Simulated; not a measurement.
Tc3Pt:

```
CELL_PARAMETERS angstrom
2.76231 0.00000 0.00000
-1.38115 2.39223 0.00000
0.00000 0.00000 8.95574
ATOMIC_POSITIONS crystal
Pt 0.00000 0.00000 0.50000
Tc 0.33333 0.66667 0.24429
Tc 0.33333 0.66667 0.75571
Tc 0.00000 0.00000 0.00000
```

The cell comes from a database or a generator and needn't be the stable form of this composition.

| Property | Result |
| --- | --- |
| Program | unnamed code |
| Task | single point |
| Functional | PBE |
| Potentials or basis | built-in PAW earlier set |
| Cutoff | 500 eV (not typed: the program's choice for these potentials) |
| k mesh | 11 × 11 × 3 |
| Occupations | fermi-dirac, width 0.05 eV |
| Spin | no spin polarisation |

On this cell: pressure -2.6 GPa; largest force 0.119 eV/Å; band gap on the k mesh none (metal or under the smearing width).

The same run follows on a disturbed copy (atoms moved at random, drawn with an rms of 0.05 Å):

```
CELL_PARAMETERS angstrom
2.76231 0.00000 0.00000
-1.38115 2.39223 0.00000
0.00000 0.00000 8.95574
ATOMIC_POSITIONS crystal
Pt 0.03248 0.03155 0.50382
Tc 0.35221 0.65951 0.25015
Tc 0.35208 0.68272 0.75660
Tc 0.99608 0.01301 0.99936
```

What does the disturbed cell give?

The energy (extrapolated to zero smearing) moves by +11.0 meV/atom; pressure -2.5 GPa; largest force 0.648 eV/Å; band gap on the k mesh none (metal or under the smearing width).

Forces in eV/Å, atoms in the order of the input:
```
Pt   0.038 -0.317 -0.093
Tc  -0.204  0.331 -0.519
Tc  -0.104  0.083  0.380
Tc   0.270 -0.097  0.231
```

Stress tensor (GPa, compression positive):
```
-1.84  0.13  0.20
 0.13 -1.34  0.02
 0.20  0.02 -4.26
```

Timing: of two timed runs behind this (PBE single point; inputs of 4 atoms), the shorter took 6 s of wall time and the longer 32 s, on 2 threads of Arm Neoverse V1. Launch command: `dft run input.yaml --threads 2 --pin off --max-ram 5120MiB --backend cpu --events-out ev --progress --plain --runs-dir out`. The hosts were shared with other jobs. The program was a development build.
